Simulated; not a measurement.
# TiPdSe2: a trial structure relaxed, part 2 of 2

Aim: relax a trial structure of TiPdSe2 and see where it ends.

DFT PBE, scalar-relativistic, plane waves, PAW.

## (4) Full relaxation

The end of the coarse run is made exact in the group found at a tolerance of 0.06 Å and reduced to its primitive cell. The moments had died out, so spin is switched off.

Input file input.yaml:

```yaml
crystal:
  lattice:
    - [3.6800427696, 0.0, 0.0]
    - [-1.8400213848, 3.1870105255, 0.0]
    - [0.0, 0.0, 6.2816092515]
  atoms:
    - { symbol: Ti, position: [0.0, 0.0, 0.5] }
    - { symbol: Pd, position: [0.0, 0.0, 0.0] }
    - { symbol: Se, position: [0.3333333333, 0.6666666667, 0.2596390282] }
    - { symbol: Se, position: [0.6666666667, 0.3333333333, 0.7403609718] }
basis:
  ecutwfc: 420
kpoints:
  mp_grid: { grid: [12, 12, 8] }
hamiltonian:
  xc: pbe
scf:
  occupations: { method: gaussian, width: 0.1 }
output:
  forces: true
  stress: true
  eigenvalues: true
  write_density: true
  write_potential: true
  elf: true
  volumetric_format: npy
relax:
  adjacent_minimum: "off"
  f_tol: 0.01
  max_steps: 80
  cell: { stress_tol: 0.05 }
```

Launch:

```
dft run input.yaml --threads 1 --pin off --max-ram 2560MiB --backend cpu --events-out ev --progress --plain --runs-dir out
```

Log:

```text
Warning: RAYON_NUM_THREADS=1 ignored (pool sized by the plan → 1); use --threads N
Engine: dft, x86_64-unknown-linux-gnu
Pseudopotentials: kind: paw
Pseudopotential: Ti, paw, valence charge 12, recommended cutoff 420 eV (normal), Ti.paw
Pseudopotential: Pd, paw, valence charge 18, recommended cutoff 420 eV (normal), Pd.paw
Pseudopotential: Se, paw, valence charge 16, recommended cutoff 420 eV (normal), Se.paw
Functional definition: PBE
  parameter kappa = 0.804
  parameter beta = 0.06672455060314922
  exchange = pbe_x(kappa = kappa, mu = beta*pi^2/3)
  correlation = pbe_c(beta = beta)
Crystal: 4 atoms, lattice volume = 73.673 Å³
Basis set: ecut = 420 eV, 1449 PW (Γ), exchange–correlation on 50×50×90 points (8 copies of the dense FFT grid, shifted against one another)
Bands: 38, of which v1, the nominal top of the filled ones, is band 31 counted from 1 (30 counted from 0)
Symmetry: 12 space group operations
Space group: P-3m1 (ITA 164), of the structure as read, at distance tolerance 4.2e-5 Å
k-points: 131 of 1152
Non-local potential: Ti, projectors of the file, l = 0: 3, l = 1: 2, l = 2: 3, l = 3: 1
Non-local potential: Pd, projectors of the file, l = 0: 2, l = 1: 2, l = 2: 2, l = 3: 1
Non-local potential: Se, projectors of the file, l = 0: 2, l = 1: 2, l = 2: 3, l = 3: 1
PAW form: soft (Blöchl's): semilocal exchange-correlation on the pseudo side does not see the compensation charge
PAW one-centre angular grid: Ti, 590 points (default); XC on 64 Gauss nodes
PAW one-centre angular grid: Pd, 590 points (default); XC on 64 Gauss nodes
PAW one-centre angular grid: Se, 590 points (default); XC on 64 Gauss nodes
Initial density: superposition of atomic densities (neutral atoms: chi_scale 0, normalization atom), corrected by the library's trained network
Initial wavefunctions: pseudopotential atomic-orbital guess
Functional: x = pbe(κ = 0.804, μ = 0.2195149727645171), c = pbe(β = 0.06672455060314922)
SCF iter   1: F=—  HF=-20413.748804 eV  |F-HF|=—  |Δ(HF+E_count)|=         —  Δρ=2.98e-3  dr2=3.84e-3  ethr=1.77e-3  ⟨swp⟩=5.6  Hψ=17073  notcnv=0
preconditioner: auto → Kerker (q_TF=auto, 2.651 Å⁻¹)  [metal: Δε(μ)=0.020 eV  Ē_g=7.302 eV  σ=0.100 eV  W_gap=0.11  n_scr=22 (ndim 8)  ℏωp=22.1 eV  f_vac=0.006  D(μ)=1.50/eV (n_scr^D=2)]
SCF iter   2: F=—  HF=-20413.750548 eV  |F-HF|=—  |Δ(HF+E_count)|=   1.74e-3  Δρ=1.63e-3  dr2=1.38e-3  ethr=6.19e-6  ⟨swp⟩=2.0  Hψ=7077  notcnv=0
SCF iter   3: F=—  HF=-20413.750764 eV  |F-HF|=—  |Δ(HF+E_count)|=   2.16e-4  Δρ=2.04e-4  dr2=3.35e-5  ethr=2.23e-6  ⟨swp⟩=2.0  Hψ=5690  notcnv=0
SCF iter   4: F=—  HF=-20413.750798 eV  |F-HF|=—  |Δ(HF+E_count)|=   3.40e-5  Δρ=6.71e-5  dr2=2.91e-6  ethr=5.40e-8  ⟨swp⟩=2.4  Hψ=6060  notcnv=0
SCF iter   5: F=—  HF=-20413.750798 eV  |F-HF|=—  |Δ(HF+E_count)|=   3.40e-7  Δρ=2.14e-5  dr2=5.83e-7  ethr=4.69e-9  ⟨swp⟩=2.1  Hψ=8080  notcnv=0
SCF iter   6: F=-20413.750798 eV  HF=-20413.750798 eV  |F-HF|=4.68e-8  |Δ(HF+E_count)|=   6.85e-8  Δρ=6.59e-6  dr2=6.25e-8  ethr=1.61e-10  ⟨swp⟩=8.6  Hψ=32605  notcnv=0
SCF 1 converged in 6 iterations: F = -20413.750798 eV  dr2 = 6.25e-8
relax step   1: F+E_penalty+E_count = -20413.75079816 eV  Δ(F+E_penalty+E_count) = +0.000e0 eV  max|allowed force component| = 1.414e-2 eV/Å  Δτ_max = 0.0000 Å  P = -0.021 GPa  Ω = 73.673 Å³  (6 SCF iters, dr2 threshold 1.00e-7 eV, accepted)
Crystal: 4 atoms, lattice volume = 73.658 Å³
Initial density: handed on by an earlier stage of this run
Initial wavefunctions: those handed on with the density
iter 1 solved again at ethr=8.06e-8 eV; its pass at ethr=3.10e-3 eV (dr2=5.00e-5 eV) is discarded
SCF iter   1: F=—  HF=-20413.750809 eV  |F-HF|=—  |Δ(HF+E_count)|=         —  Δρ=2.04e-4  dr2=5.22e-5  ethr=8.06e-8  ⟨swp⟩=2.0  Hψ=20177  notcnv=0
preconditioner: auto → Kerker (q_TF=auto, 2.651 Å⁻¹)  [metal: Δε(μ)=0.022 eV  Ē_g=7.310 eV  σ=0.100 eV  W_gap=0.12  n_scr=22 (ndim 8)  ℏωp=22.1 eV  f_vac=0.006  D(μ)=1.50/eV (n_scr^D=2)]
SCF iter   2: F=—  HF=-20413.750841 eV  |F-HF|=—  |Δ(HF+E_count)|=   3.13e-5  Δρ=9.32e-5  dr2=1.22e-5  ethr=8.06e-8  ⟨swp⟩=1.0  Hψ=4978  notcnv=0
SCF iter   3: F=—  HF=-20413.750834 eV  |F-HF|=—  |Δ(HF+E_count)|=   6.26e-6  Δρ=2.07e-5  dr2=7.74e-7  ethr=1.96e-8  ⟨swp⟩=1.0  Hψ=4983  notcnv=0
SCF iter   4: F=—  HF=-20413.750834 eV  |F-HF|=—  |Δ(HF+E_count)|=   7.77e-8  Δρ=8.34e-6  dr2=7.41e-8  ethr=1.25e-9  ⟨swp⟩=1.9  Hψ=5271  notcnv=0
iter 5 did not close the SCF: its close was put off for the readings that it lacked (scf_convergence_deferred on its scf_iter line)
SCF iter   5: F=-20413.750834 eV  HF=-20413.750834 eV  |F-HF|=2.72e-9  |Δ(HF+E_count)|=   1.10e-8  Δρ=2.59e-6  dr2=8.45e-9  ethr=1.20e-10  ⟨swp⟩=2.1  Hψ=6661  notcnv=0
SCF iter   6: F=-20413.750834 eV  HF=-20413.750834 eV  |F-HF|=1.87e-9  |Δ(HF+E_count)|=  8.51e-10  Δρ=8.48e-7  dr2=1.13e-9  ethr=1.36e-11  ⟨swp⟩=4.5  Hψ=26352  notcnv=0
SCF 2 converged in 6 iterations: F = -20413.750834 eV  dr2 = 1.13e-9
relax step   2: F+E_penalty+E_count = -20413.75083429 eV  Δ(F+E_penalty+E_count) = -3.612e-5 eV  max|allowed force component| = 3.517e-3 eV/Å  Δτ_max = 0.0018 Å  P = +0.009 GPa  Ω = 73.658 Å³  energy of the carried Pulay correction = +2.343e-6 eV  (6 SCF iters, dr2 threshold 1.25e-8 eV, accepted)
Initial wavefunctions: pseudopotential atomic-orbital guess (no wavefunctions were taken with the density)
iter 1 solved again at ethr=5.55e-8 eV; its pass at ethr=3.10e-3 eV (dr2=3.44e-5 eV) is discarded
SCF iter   1: F=—  HF=-20413.750758 eV  |F-HF|=—  |Δ(HF+E_count)|=         —  Δρ=9.24e-5  dr2=1.30e-7  ethr=5.55e-8  ⟨swp⟩=3.0  Hψ=28789  notcnv=0
preconditioner: auto → Kerker (q_TF=auto, 2.651 Å⁻¹)  [metal: Δε(μ)=0.022 eV  Ē_g=7.309 eV  σ=0.100 eV  W_gap=0.12  n_scr=22 (ndim 8)  ℏωp=22.1 eV  f_vac=0.006  D(μ)=1.50/eV (n_scr^D=2)]
SCF iter   2: F=—  HF=-20413.750823 eV  |F-HF|=—  |Δ(HF+E_count)|=   6.47e-5  Δρ=4.69e-5  dr2=3.37e-8  ethr=2.09e-10  ⟨swp⟩=2.0  Hψ=7211  notcnv=0
SCF iter   3: F=—  HF=-20413.750835 eV  |F-HF|=—  |Δ(HF+E_count)|=   1.24e-5  Δρ=7.55e-7  dr2=1.64e-10  ethr=5.44e-11  ⟨swp⟩=1.0  Hψ=4978  notcnv=0
SCF iter   4: F=—  HF=-20413.750835 eV  |F-HF|=—  |Δ(HF+E_count)|=   2.28e-9  Δρ=1.90e-7  dr2=5.88e-11  ethr=1.00e-12  ⟨swp⟩=2.0  Hψ=7488  notcnv=0
iter 5 did not close the SCF: its close was put off for the readings that it lacked (scf_convergence_deferred on its scf_iter line)
SCF iter   5: F=-20413.750835 eV  HF=-20413.750835 eV  |F-HF|=7.28e-12  |Δ(HF+E_count)|=  1.09e-11  Δρ=8.76e-8  dr2=2.06e-11  ethr=1.00e-12  ⟨swp⟩=1.0  Hψ=4978  notcnv=0
iter 6 did not close the SCF: its close was put off for the readings that it lacked (scf_convergence_deferred on its scf_iter line)
SCF iter   6: F=-20413.750835 eV  HF=-20413.750835 eV  |F-HF|=0.00e0  |Δ(HF+E_count)|=  7.28e-12  Δρ=5.19e-8  dr2=2.82e-12  ethr=1.00e-12  ⟨swp⟩=1.0  Hψ=4978  notcnv=0
iter 7 did not close the SCF: its close was put off for the readings that it lacked (scf_convergence_deferred on its scf_iter line)
SCF iter   7: F=-20413.750835 eV  HF=-20413.750835 eV  |F-HF|=3.64e-12  |Δ(HF+E_count)|=  3.64e-12  Δρ=2.68e-8  dr2=3.66e-13  ethr=1.00e-12  ⟨swp⟩=1.0  Hψ=4978  notcnv=0
iter 8 did not close the SCF: its close was put off for the readings that it lacked (scf_convergence_deferred on its scf_iter line)
SCF iter   8: F=-20413.750835 eV  HF=-20413.750835 eV  |F-HF|=0.00e0  |Δ(HF+E_count)|=  3.64e-12  Δρ=7.23e-9  dr2=4.73e-14  ethr=1.00e-12  ⟨swp⟩=1.0  Hψ=4978  notcnv=0
SCF iter   9: F=-20413.750835 eV  HF=-20413.750835 eV  |F-HF|=7.28e-12  |Δ(HF+E_count)|=    0.00e0  Δρ=1.40e-9  dr2=1.17e-15  ethr=1.00e-12  ⟨swp⟩=2.4  Hψ=14532  notcnv=0
SCF 3 converged in 9 iterations: F = -20413.750835 eV  dr2 = 1.17e-15
relax step   3: F+E_penalty+E_count = -20413.75083500 eV  Δ(F+E_penalty+E_count) = -7.159e-7 eV  max|allowed force component| = 3.526e-3 eV/Å  Δτ_max = 0.0000 Å  P = +0.009 GPa  Ω = 73.658 Å³  stress off target by 3.25e-2 GPa  SCF on the basis re-selected at this cell (its energy is not comparable with the rows above)  (9 SCF iters)
basis re-selected at this cell: Δ(F+E_penalty+E_count) = -7.159e-7 eV, ΔP = -0.000 GPa vs the last step (what re-selecting the basis moved, of the pressure what is left beyond the Pulay correction that the steps carried, after the strain that the cell walked since its last selection, with what the two solves' SCF thresholds leave and, on support functions, any second-order correction that the steps lacked; it is no measure of the basis error at this ecutwfc). This SCF's stress stands 3.25e-2 GPa from its target on what of the cell is left free (relax.cell.stress_tol is 5.00e-2 GPa) and its largest allowed force component is 3.53e-3 eV/Å (relax.f_tol is 1.00e-2 eV/Å): within both
SCF converged after 9 iterations
Free energy (F): -20413.750835 eV
Harris-Foulkes:  -20413.750835 eV  (|F-HF|=7.28e-12)
Internal energy: -20413.743337 eV  (E = F + TS)
E sigma→0 (E₀):  -20413.747086 eV
Entropy (-TS):   -0.007498 eV (-1.874 meV/atom)
Fermi energy:    13.792947 eV
--- Per-component energies (eV) ---
  E_band       = -1031.638312
  E_kinetic    = 1025.829755
  E_local      = -7299.306990  (includes V_loc(G=0)·N_el)
  E_nonlocal   = -962.240440
  E_hartree    = 3400.817591
  E_xc         = -475.295760
  E_vxc        = -531.138910  (∫ρ·V_xc dr)
  E_paw        = -8623.233997  (= ΣΔE_a)
  E_vpaw       = -66.416073  (= ΣTr[D̂ρ^β])
  E_aug_tail   = -0.000835  (compensation charges beyond the density's cutoff)
  E_ewald      = -7480.312661
  E_smearing   = -0.007498  (= −TS)
  E_closure    = 0.000000  (closes the sum)
  Σ components = -20413.750835   (vs F -20413.750835, Δ=0.00e0)
--- Forces (eV/Å), atoms counted from 1 ---
  atom   1  Ti     0.00000000    -0.00000000     0.00000000
  atom   2  Pd     0.00000000     0.00000000     0.00000000
  atom   3  Se    -0.00000000    -0.00000000    -0.00352568
  atom   4  Se     0.00000000     0.00000000     0.00352568
  max |Σ_I F_I| component: 1.16e-18 eV/Å
--- Stress (GPa, compression-positive) ---
       -0.002718       0.000000      -0.000000
       -0.000000      -0.002718       0.000000
       -0.000000       0.000000       0.032536
  P = ⅓ Tr σ = 0.0090 GPa (0.090 kbar)
--- Band table (eV; the first three rows and the last of 131) ---
  k-point 0: bands = ["-70.4336", "-44.0368", "-36.3069", "-36.1610", "-36.1610", "-34.6569", "-34.6569", "-34.6564", "-34.6561", "-34.6560", "-34.6560", "-34.6420", "-34.6420", "-34.6410", "-34.6410", "-20.3305", "-20.2712", "-20.2712", "-1.2159", "0.0472", "6.8983", "9.2972", "9.2972", "10.4756", "11.1266", "11.1266", "12.0053", "12.0053", "12.0836", "12.4447", "12.4447", "13.9788", "13.9788", "14.7680", "16.4906", "16.8314", "16.8314", "17.3377"]
  k-point 1: bands = ["-70.4336", "-44.0368", "-36.3069", "-36.1610", "-36.1610", "-34.6569", "-34.6569", "-34.6564", "-34.6561", "-34.6560", "-34.6560", "-34.6420", "-34.6420", "-34.6410", "-34.6410", "-20.3306", "-20.2712", "-20.2712", "-1.1795", "-0.0125", "7.0354", "9.3387", "9.3387", "10.4128", "11.1309", "11.1309", "11.6146", "11.6146", "11.8817", "12.8597", "12.8597", "13.9654", "13.9654", "14.6616", "16.7549", "16.7549", "16.7829", "17.4964"]
  k-point 2: bands = ["-70.4336", "-44.0368", "-36.3069", "-36.1610", "-36.1610", "-34.6569", "-34.6569", "-34.6564", "-34.6562", "-34.6561", "-34.6561", "-34.6420", "-34.6420", "-34.6410", "-34.6410", "-20.3308", "-20.2712", "-20.2712", "-1.0741", "-0.1724", "7.4258", "9.4575", "9.4575", "10.1145", "11.0756", "11.0756", "11.1903", "11.1903", "11.5649", "13.3947", "13.3947", "13.9504", "13.9504", "14.3992", "16.5481", "16.5481", "17.4994", "17.8731"]
  k-point 130: bands = ["-70.4331", "-44.0322", "-36.3067", "-36.1678", "-36.1678", "-34.6569", "-34.6564", "-34.6564", "-34.6557", "-34.6556", "-34.6556", "-34.6414", "-34.6411", "-34.6411", "-34.6402", "-20.3158", "-20.3132", "-20.3132", "0.2502", "0.2502", "8.1523", "8.1523", "8.4801", "8.6070", "9.2174", "9.2174", "11.6227", "11.6227", "11.6937", "13.0033", "13.0033", "14.2110", "14.5789", "14.5789", "16.6255", "16.6255", "18.8307", "18.8307"]
--- Relaxed structure (2 steps of the walk, 2 accepted, 1 SCFs on fresh bases) ---
  F+E_penalty+E_count = -20413.75083500 eV   max|allowed force component| = 3.526e-3 eV/Å   (the final SCF, on the basis selected at the relaxed cell)
  cell:  # Å, volume = 73.6584 Å³
    - [3.6786106958808023, 1.8033761213599904e-33, 5.263314547897899e-20]
    - [-1.8393053479404011, 3.185770313265926, -2.6316572739489692e-20]
    - [8.984157909978732e-20, 1.1543450209422113e-33, 6.28526754578428]
  atoms:
    - { symbol: Ti, position: [-1.3541694921472752e-35, -2.3920450326572143e-35, 0.49999999999999994] }
    - { symbol: Pd, position: [-5.235260955336458e-35, -4.909987172296395e-35, 0.0] }
    - { symbol: Se, position: [0.33333333333333337, 0.6666666666666669, 0.2599297231680816] }
    - { symbol: Se, position: [0.6666666666666667, 0.33333333333333337, 0.7400702768319183] }
```

Wall time 32 s (1 thread of Intel Xeon 6975P-C (Granite Rapids), shared host); peak memory 0.63 GiB.

Step by step:

| step | E - E(step 1) (eV/cell) | largest force component (eV/Å) | pressure (GPa) | volume (Å³) |
| --- | --- | --- | --- | --- |
| 1 | 0.0000 | 0.0141 | -0.02 | 73.67 |
| 2 | 0.0000 | 0.0035 | 0.01 | 73.66 |
| 3 | 0.0000 | 0.0035 | 0.01 | 73.66 |

Step 1 is the start. Step 3 repeats the geometry before it on a plane-wave basis chosen anew for that cell, so its energy need not be comparable with the rows above.

|  | before | after | change |
| --- | --- | --- | --- |
| a (Å) | 3.680 | 3.679 | 0.0 % |
| b (Å) | 3.680 | 3.679 | 0.0 % |
| c (Å) | 6.282 | 6.285 | +0.1 % |
| volume (Å³/atom) | 18.42 | 18.41 | 0.0 % |
| shortest distance (Å) | 2.607 | 2.605 | 0.0 % |
| space group (0.01 Å) | P-3m1 | P-3m1 | same |

Forces and stress were held to the start's 12 operations: a distortion of lower symmetry was not tested.

Density in a lattice plane of the grid's cell (edges 3.68 and 6.29 Å, at 1.000 of the third edge), which holds Ti and Pd.

Values in e/Å³, 12 rows by 8 columns:
```
 7.61  3.73  0.56  0.17  0.13  0.17  0.56  3.73
 0.58  0.40  0.24  0.24  0.27  0.24  0.24  0.39
 0.15  0.16  0.22  0.34  0.42  0.34  0.22  0.16
 0.26  0.22  0.22  0.30  0.35  0.30  0.23  0.22
 4.84  2.23  0.33  0.19  0.20  0.19  0.33  2.23
10.18  6.10  0.58  0.14  0.13  0.14  0.58  6.10
 4.84  2.23  0.33  0.19  0.20  0.19  0.33  2.23
 0.26  0.22  0.23  0.30  0.35  0.30  0.22  0.22
 0.15  0.16  0.22  0.34  0.42  0.34  0.22  0.16
 0.58  0.39  0.24  0.24  0.27  0.24  0.24  0.40
 7.61  3.73  0.56  0.17  0.13  0.17  0.56  3.73
13.84  9.14  1.15  0.16  0.10  0.16  1.15  9.14
```
Columns run along the first of these edges and rows up along the second, over one cell in 8 and 12 even steps from the bottom left corner. Atoms in the plane (fractional): Ti at (1.00, 0.50), Pd at (1.00, 0.00).

ELF in the same plane.

Ten even steps from '0' (0.00) to '9' (0.70):
```
56753211123576
77632234322367
44323467643234
22235789875322
22347999997432
11247999997421
21125899985211
87522577752257
47841244421487
03851123211583
47841244421487
87522577752257
21125899985211
11247999997421
22347999997432
22235789875322
44323467643234
77632234322367
56753211123576
24763211123674
```
Columns run along the first of these edges and rows up along the second, over one cell in 14 and 20 even steps from the bottom left corner. Atoms in the plane (fractional): Ti at (1.00, 0.50), Pd at (1.00, 0.00).

Both are smooth fields of the valence electrons: close to the nuclei they are not physical.

The highest ELF values outside the cores: 0.81 in the shell around Se, 0.8 Å from Se.

## (5) Outcome

What follows sums up all 2 parts. Changes of volume or cell count from the first structure of part 1.

| quantity | value |
| --- | --- |
| symmetry at the end (tolerance 0.05 Å) | space group P-3m1 (No. 164) |
| conventional cell | a = 3.679 Å, b = 3.679 Å, c = 6.285 Å, α = 90.00°, β = 90.00°, γ = 120.00° |
| volume | 18.41 Å³/atom |
| energy over the elements | -0.77 eV/atom |
| gap on the mesh | none (metal) |

What this shows: The space group P-3m1 (No. 164) is kept, and the volume per atom shrinks by 6.0 % from the first guess. It lies below the elements, which doesn't yet make it stable: competing phases were not computed in this session. No finished test with a distortion of lower symmetry is shown, so the end may be a saddle point. Other magnetic orders were not searched.
